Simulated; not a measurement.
# The series with 44 electrons, Ru to Hs⁶⁴⁺

Aim: how levels and radii change as the nucleus grows at a fixed number of electrons, each ion in its NIST ground configuration.

Method: scalar-relativistic Kohn-Sham, r2SCAN, spin-polarised, spherical densities, finite nucleus; open shells are filled with parallel spins first. Code: a radial shooting solver on a logarithmic mesh, Libxc functionals.

**1. The system**

| Property | Result |
| --- | --- |
| electrons | 44 |
| ions | Ru, Te⁸⁺, Nd¹⁶⁺, Er²⁴⁺, Os³²⁺, Po⁴⁰⁺, U⁴⁸⁺, Fm⁵⁶⁺, Hs⁶⁴⁺ |
| configuration | NIST ground configuration of each |

**2. Ru, [Kr] 4d7 5s1**

Input:

```text
Z 44
configuration [Kr] 4d7 5s1
relativity scalar-relativistic
functional r2scan,r2scan
spin polarised
nucleus finite rms 4.4809 fm
c 137.035999084
```

**3. Te⁸⁺, [Kr] 4d8**

Input:

```text
Z 52
configuration [Kr] 4d8
relativity scalar-relativistic
functional r2scan,r2scan
spin polarised
nucleus finite rms 4.7423 fm
c 137.035999084
```

**4. Nd¹⁶⁺, [Kr] 4d8**

Input:

```text
Z 60
configuration [Kr] 4d8
relativity scalar-relativistic
functional r2scan,r2scan
spin polarised
nucleus finite rms 4.9123 fm
c 137.035999084
```

**5. Er²⁴⁺, [Kr] 4d8**

Input:

```text
Z 68
configuration [Kr] 4d8
relativity scalar-relativistic
functional r2scan,r2scan
spin polarised
nucleus finite rms 5.2516 fm
c 137.035999084
```

**6. Os³²⁺, [Kr] 4d8**

Input:

```text
Z 76
configuration [Kr] 4d8
relativity scalar-relativistic
functional r2scan,r2scan
spin polarised
nucleus finite rms 5.4126 fm
c 137.035999084
```

**7. Po⁴⁰⁺, [Kr] 4d8**

Input:

```text
Z 84
configuration [Kr] 4d8
relativity scalar-relativistic
functional r2scan,r2scan
spin polarised
nucleus finite rms 5.5628 fm
c 137.035999084
```

**8. U⁴⁸⁺, [Kr] 4d8**

Input:

```text
Z 92
configuration [Kr] 4d8
relativity scalar-relativistic
functional r2scan,r2scan
spin polarised
nucleus finite rms 5.8571 fm
c 137.035999084
```

**9. Fm⁵⁶⁺, [Kr] 4d8**

Input:

```text
Z 100
configuration [Kr] 4d8
relativity scalar-relativistic
functional r2scan,r2scan
spin polarised
nucleus finite rms 5.8852 fm
c 137.035999084
```

**10. Hs⁶⁴⁺, [Kr] 4d8**

Input:

```text
Z 108
configuration [Kr] 4d8
relativity scalar-relativistic
functional r2scan,r2scan
spin polarised
nucleus finite rms 5.9666 fm
c 137.035999084
```

Before running it: what results should come out? Wanted: for each run, ion; E; ε(4s down); ε(4p up); ε(4p down); ε(4d up); ε(4d down); <r>(4d down).

As calculated:

| ion | E (hartree) | ε(4s down) (eV) | ε(4p up) (eV) | ε(4p down) (eV) | ε(4d up) (eV) | ε(4d down) (eV) | <r>(4d down) (bohr) |
| --- | --- | --- | --- | --- | --- | --- | --- |
| Ru | -4531.39370 | -76.968 | -48.739 | -46.130 | -6.282 | -3.457 | 1.729 |
| Te⁸⁺ | -6777.11102 | -287.48 | -238.27 | -235.28 | -160.59 | -157.67 | 0.9007 |
| Nd¹⁶⁺ | -9538.0556 | -639.02 | -561.56 | -557.44 | -444.54 | -440.47 | 0.6474 |
| Er²⁴⁺ | -12839.4674 | -1121.0 | -1004.7 | -999.53 | -843.37 | -838.20 | 0.5108 |
| Os³²⁺ | -16716.4905 | -1739.2 | -1568.4 | -1562.2 | -1355.4 | -1349.1 | 0.4230 |
| Po⁴⁰⁺ | -21215.6159 | -2504.1 | -2255.5 | -2248.2 | -1980.7 | -1973.4 | 0.3612 |
| U⁴⁸⁺ | -26398.4029 | -3431.0 | -3070.0 | -3061.7 | -2720.2 | -2711.7 | 0.3151 |
| Fm⁵⁶⁺ | -32351.4590 | -4541.6 | -4017.0 | -4007.6 | -3575.1 | -3565.5 | 0.2792 |
| Hs⁶⁴⁺ | -39193.7148 | -5867.3 | -5102.6 | -5092.1 | -4546.9 | -4536.2 | 0.2505 |

What this shows: Between Ru and Hs⁶⁴⁺, 4d down binds 1312 times more strongly and its mean radius falls by a factor 6.90. The order of these tabulated levels, which need not hold every outer shell, does not change along the series.

Time and hardware: 9 timed runs behind this took 0.14 to 0.19 s of wall time each (median 0.15 s), on one thread (processor not recorded).
